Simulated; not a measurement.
# CdS: response to strain, part 2 of 2

Aim: deform CdS (zz strain of +1 %) and compute stress, forces and field gradients with LAPW, PAW and all-electron datasets made for the crystal.

DFT PBEsol; a database cell (COD). «Crystal datasets» are all-electron PAW datasets made for this crystal. The steps go on from the part before.

**5. All-electron PAW on datasets made for the crystal**

File input.yaml:

```yaml
crystal:
  lattice:
    - [4.1347992034, 0.0, 0.0]
    - [-2.0673996017, 3.5808411497, 0.0]
    - [0.0, 0.0, 6.81649]
  atoms:
    - { symbol: Cd, position: [0.3333333333, 0.6666666667, 0.0] }
    - { symbol: Cd, position: [0.6666666667, 0.3333333333, 0.5] }
    - { symbol: S, position: [0.3333333333, 0.6666666667, 0.385] }
    - { symbol: S, position: [0.6666666667, 0.3333333333, 0.885] }
kpoints:
  mp_grid: { grid: [7, 7, 4] }
scf:
  occupations: { method: fermi_dirac, width: 0.01 }
hamiltonian:
  xc: pbesol
  pseudopotentials: { kind: all_electron, datasets: crystal }
output:
  forces: true
  stress: true
  eigenvalues: true
  efg: { contact_densities: true }
```

Command:

```
dft run input.yaml --threads 1 --pin off --max-ram 6144MiB --backend cpu --events-out ev --progress --plain --runs-dir out
```

Log:

```text
hamiltonian.pseudopotentials.datasets: crystal makes datasets for this crystal and solves the spheres of its atoms anew in each pass: cutoff 260.0 eV, the density's 1040.0 eV; for an error of 0.50 meV an atom under PBE, 2.0 meV for the cell; an energy difference from a run of another recipe may be off by several times the error for the cell, under r2SCAN by more, where some 0.1 meV an atom stays at smaller errors; S in spheres of 1.132 Å, 6 of its electrons in bands; Cd in spheres of 1.376 Å, 12 of its electrons in bands, 8 on its site; only band paths and densities of states list, in semicore columns, the levels of the semicore shells that are solved separately: 4s of Cd, 4p of Cd
Cd: output.efg is read without spin–orbit coupling, which moves field gradients at and beside such atoms by some per cent and up to a factor of two; PAW files take it under magnetization.noncollinear and magnetization.spin_orbit
Engine: dft
Pseudopotentials: kind: all_electron
Pseudopotential: Cd, paw, valence charge 20, recommended cutoff 260 eV (normal), Koelling and Harmon's equation, gaussian nucleus
Pseudopotential: S, paw, valence charge 6, recommended cutoff 260 eV (normal), Koelling and Harmon's equation, gaussian nucleus
Functional definition: PBEsol
  exchange = pbesol_x
  correlation = pbesol_c
Crystal: 4 atoms, lattice volume = 100.925 Å³
Basis set: ecut = 260 eV, 989 PW (Γ), exchange–correlation on 48×48×72 points (8 copies of the dense FFT grid, shifted against one another)
Bands: 22, of which v1, the nominal top of the filled ones, is band 18 counted from 1 (17 counted from 0)
Symmetry: 12 space group operations
Space group: P63mc (ITA 186), of the structure as read, at distance tolerance 4.7e-5 Å
k-points: 24 of 196 (time reversal used)
Non-local potential: Cd, projectors of the file, l = 0: 1, l = 1: 1, l = 2: 2
Non-local potential: S, projectors of the file, l = 0: 1, l = 1: 1, l = 2: 2
PAW form: soft (Blöchl's): semilocal exchange-correlation on the pseudo side does not see the compensation charge
PAW one-centre angular grid: Cd, 590 points (default); XC on its mesh's 1869 points in the sphere
PAW one-centre angular grid: S, 110 points (default); XC on its mesh's 1925 points in the sphere
Initial density: superposition of atomic densities (neutral atoms: chi_scale 0, normalization atom)
Initial wavefunctions: pseudopotential atomic-orbital guess
Functional: x = pbesol(κ = 0.804, μ = 0.12345679012345678), c = pbesol(β = 0.046)
iter 1 solved again at ethr=8.12e-3 eV; its pass at ethr=1.00e-1 eV (dr2=2.92e0 eV) is discarded
SCF iter   1: F=—  HF=-326024.587335 eV  |F-HF|=—  |Δ(HF+E_count)|=         —  Δρ=3.76e-2  dr2=2.94e0  ethr=8.12e-3  ⟨swp⟩=2.5  Hψ=2652  notcnv=0
preconditioner: auto → Resta (q_TF=auto, 2.298 Å⁻¹)  ε∞=5.7  [insulator: Δε(μ)=1.547 eV  Ē_g=10.260 eV  σ=0.010 eV  W_gap=1.00  n_scr=22 (ndim 8)  ℏωp=22.2 eV  f_vac=0.023  D(μ)=0.00/eV (n_scr^D=0)  ε∞_Penn≈5.7]
SCF iter   2: F=—  HF=-326023.793575 eV  |F-HF|=—  |Δ(HF+E_count)|=   7.94e-1  Δρ=1.75e-2  dr2=4.74e-1  ethr=8.12e-3  ⟨swp⟩=3.1  Hψ=1208  notcnv=0  defer=2
iter 3 solved again at ethr=9.91e-5 eV; its pass at ethr=1.32e-3 eV (dr2=3.57e-2 eV) is discarded
SCF iter   3: F=—  HF=-326023.672619 eV  |F-HF|=—  |Δ(HF+E_count)|=   1.21e-1  Δρ=6.12e-3  dr2=3.57e-2  ethr=9.91e-5  ⟨swp⟩=2.7  Hψ=2547  notcnv=0  defer=6
SCF iter   4: F=—  HF=-326023.673371 eV  |F-HF|=—  |Δ(HF+E_count)|=   7.53e-4  Δρ=2.49e-3  dr2=5.22e-3  ethr=9.91e-5  ⟨swp⟩=3.2  Hψ=1404  notcnv=0  defer=6
SCF iter   5: F=—  HF=-326023.673537 eV  |F-HF|=—  |Δ(HF+E_count)|=   1.66e-4  Δρ=7.25e-4  dr2=6.35e-4  ethr=1.45e-5  ⟨swp⟩=3.5  Hψ=1449  notcnv=0  defer=6
SCF iter   6: F=—  HF=-326023.673891 eV  |F-HF|=—  |Δ(HF+E_count)|=   3.54e-4  Δρ=3.82e-4  dr2=2.09e-4  ethr=1.76e-6  ⟨swp⟩=2.2  Hψ=1220  notcnv=0  defer=5
SCF iter   7: F=—  HF=-326023.674100 eV  |F-HF|=—  |Δ(HF+E_count)|=   2.08e-4  Δρ=9.48e-5  dr2=1.19e-5  ethr=5.82e-7  ⟨swp⟩=3.4  Hψ=1237  notcnv=0  defer=7
SCF iter   8: F=—  HF=-326023.674155 eV  |F-HF|=—  |Δ(HF+E_count)|=   5.55e-5  Δρ=3.42e-5  dr2=1.92e-6  ethr=3.30e-8  ⟨swp⟩=3.1  Hψ=1352  notcnv=0  defer=2
SCF iter   9: F=-326023.674158 eV  HF=-326023.674158 eV  |F-HF|=1.07e-7  |Δ(HF+E_count)|=   2.21e-6  Δρ=5.68e-6  dr2=5.22e-8  ethr=5.34e-9  ⟨swp⟩=3.0  Hψ=1191  notcnv=0  defer=1
SCF 1 converged in 9 iterations: F = -326023.674159 eV  dr2 = 5.22e-8
  Residual-converged pass: ⟨swp⟩=4.0  Hψ=1704  notcnv=0  max |occ|·‖R‖ = 6.5e-6 eV (tolerance 6.7e-6 eV)  dr2=5.39e-8  dr2_onsite=2.92e-8  max |Δocc| = 0.0e0
SCF converged after 9 iterations
Free energy (F): -326023.674159 eV
Harris-Foulkes:  -326023.674159 eV  (|F-HF|=1.07e-7)
Internal energy: -326023.674159 eV  (E = F + TS)
E sigma→0 (E₀):  -326023.674159 eV
Past the cutoff: the bands carry plane waves up to 1.75 times it, of which those up to 1.5 times it add -0.000197 eV an atom, each by itself; the spheres take 0.000303 eV an atom off the energy for waves past 1.75 times it
By the cutoff:   a pressure is off by up to 0.006 GPa (1.2 times the spheres' own share and the shells' term, over an atom's volume, and 0.004 GPa: a bound that held against runs at twice the plane waves)
Past the cutoffs: a stress includes 0.0007 GPa for waves and charges beyond them, in addition to the slope of what the spheres take
In the spheres:  the bands' charges fall short by 1.6e-6 e at most (sound up to 1e-3), those of shells solved beside the bands by 1.7e-7 e (sound up to 5e-4)
Fermi energy:    7.925619 eV
--- Per-component energies (eV) ---
  The terms above E_closure are by the made datasets' own strengths, without shells solved beside the bands.
--- Forces (eV/Å), atoms counted from 1 ---
  atom   1  Cd    -0.00000000    -0.00000000     0.28520446
  atom   2  Cd     0.00000000     0.00000000     0.28520446
  atom   3  S     -0.00000000    -0.00000000    -0.28517514
  atom   4  S      0.00000000     0.00000000    -0.28517514
  max |Σ_I F_I| component: 5.86e-5 eV/Å
--- Stress (GPa, compression-positive) ---
       -0.102172       0.000000       0.000000
        0.000000      -0.102172      -0.000000
        0.000000      -0.000000      -2.856770
  P = ⅓ Tr σ = -1.0204 GPa (-10.204 kbar)
  It holds what live shells' own plane waves past their cutoff add
--- PAW observables at the nuclei: V_zz in 10²¹ V/m², potentials from the cell's mean, atoms counted from 1 ---
  atom   1  Cd V_zz =    +3.859310   η = 0.0000   by run symmetry: allowed
            electrostatic potential = -7701.715737 V   contact ρ = 1034344.559907 e/Å³
  atom   2  Cd V_zz =    +3.859310   η = 0.0000   by run symmetry: allowed
            electrostatic potential = -7701.715737 V   contact ρ = 1034344.559907 e/Å³
  atom   3  S  V_zz =    -0.591866   η = 0.0000   by run symmetry: allowed
            electrostatic potential = -1631.684262 V   contact ρ = 19717.649116 e/Å³
  atom   4  S  V_zz =    -0.591866   η = 0.0000   by run symmetry: allowed
            electrostatic potential = -1631.684262 V   contact ρ = 19717.649116 e/Å³
--- Band table (eV; the first three rows and the last of 24) ---
  k-point 0: bands = ["-4.8982", "-4.4929", "-0.2880", "-0.2880", "-0.2230", "-0.2230", "-0.2042", "0.1570", "0.1570", "0.2436", "0.2436", "0.5745", "3.1677", "6.7211", "6.7211", "7.3295", "7.3937", "7.3937", "8.4506", "10.0200"]
  k-point 1: bands = ["-4.8379", "-4.5505", "-0.2810", "-0.2810", "-0.2351", "-0.2351", "-0.1593", "0.1720", "0.1720", "0.2332", "0.2332", "0.3387", "3.7348", "6.3371", "6.8145", "6.8145", "7.2897", "7.2897", "9.3397", "10.0942"]
  k-point 2: bands = ["-4.6930", "-4.6930", "-0.2606", "-0.2606", "-0.2606", "-0.2606", "0.0117", "0.0117", "0.2048", "0.2048", "0.2048", "0.2048", "4.9575", "4.9575", "7.0468", "7.0468", "7.0468", "7.0468", "10.0808", "10.0808"]
  k-point 23: bands = ["-4.3730", "-4.3730", "-0.0762", "-0.0762", "-0.0474", "-0.0474", "0.1272", "0.1272", "0.1937", "0.1937", "0.6884", "0.6884", "3.3944", "3.3944", "5.0599", "5.0599", "6.2795", "6.2795", "11.5644", "11.5644"]
```

Run time: 16 s. Hardware: 1 thread of Arm Neoverse V2, shared host; peak memory 0.66 GiB.

In short: pressure -1.02 GPa; gap on the k mesh 1.06 eV; largest force 0.285 eV/Å; Vzz Cd1 3.86 (η = 0.00), S3 -0.59 (η = 0.00) (10²¹ V/m²).

**6. Side by side**

Stress (GPa, compression positive):

| method | xx | yy | zz | yz | xz | xy |
| --- | --- | --- | --- | --- | --- | --- |
| LAPW | -0.10 | -0.10 | -2.85 | 0.00 | 0.00 | 0.00 |
| PAW | -0.12 | -0.12 | -2.88 | 0.00 | 0.00 | 0.00 |
| crystal datasets | -0.10 | -0.10 | -2.86 | 0.00 | 0.00 | 0.00 |

Forces (eV/Å):

| atom | LAPW x | LAPW y | LAPW z | PAW x | PAW y | PAW z | crystal datasets x | crystal datasets y | crystal datasets z |
| --- | --- | --- | --- | --- | --- | --- | --- | --- | --- |
| Cd1 | 0.000 | 0.000 | 0.285 | 0.000 | 0.000 | 0.285 | 0.000 | 0.000 | 0.285 |
| Cd2 | 0.000 | 0.000 | 0.285 | 0.000 | 0.000 | 0.285 | 0.000 | 0.000 | 0.285 |
| S3 | 0.000 | 0.000 | -0.285 | 0.000 | 0.000 | -0.285 | 0.000 | 0.000 | -0.285 |
| S4 | 0.000 | 0.000 | -0.285 | 0.000 | 0.000 | -0.285 | 0.000 | 0.000 | -0.285 |

| method | pressure (GPa) | gap on the k mesh (eV) | largest force (eV/Å) | Vzz Cd1 (10²¹ V/m²) | Vzz S3 (10²¹ V/m²) | SCF cycles, all passes |
| --- | --- | --- | --- | --- | --- | --- |
| LAPW | -1.02 | 1.06 | 0.285 | – | – | 9 |
| PAW | -1.04 | 1.06 | 0.285 | 3.80 | -0.59 | 7 |
| crystal datasets | -1.02 | 1.06 | 0.285 | 3.86 | -0.59 | 9 |

**7. Summary of results**

The summary covers parts 1 to 2.

| quantity | value |
| --- | --- |
| pressure | LAPW -1.02, PAW -1.04, crystal datasets -1.02 GPa |
| largest shear or deviatoric stress (LAPW) | 1.84 GPa |

**Reading.** The largest part of the stress beyond the pressure is 1.84 GPa in size, in the zz component; the atoms are carried along and not relaxed. No run of the undeformed cell stands beside it, so the pressure holds what the given cell had before the change. PAW: stress within 0.03 GPa of LAPW, forces within 1 meV/Å. Crystal datasets: stress within 0.01 GPa of LAPW, forces within 1 meV/Å.
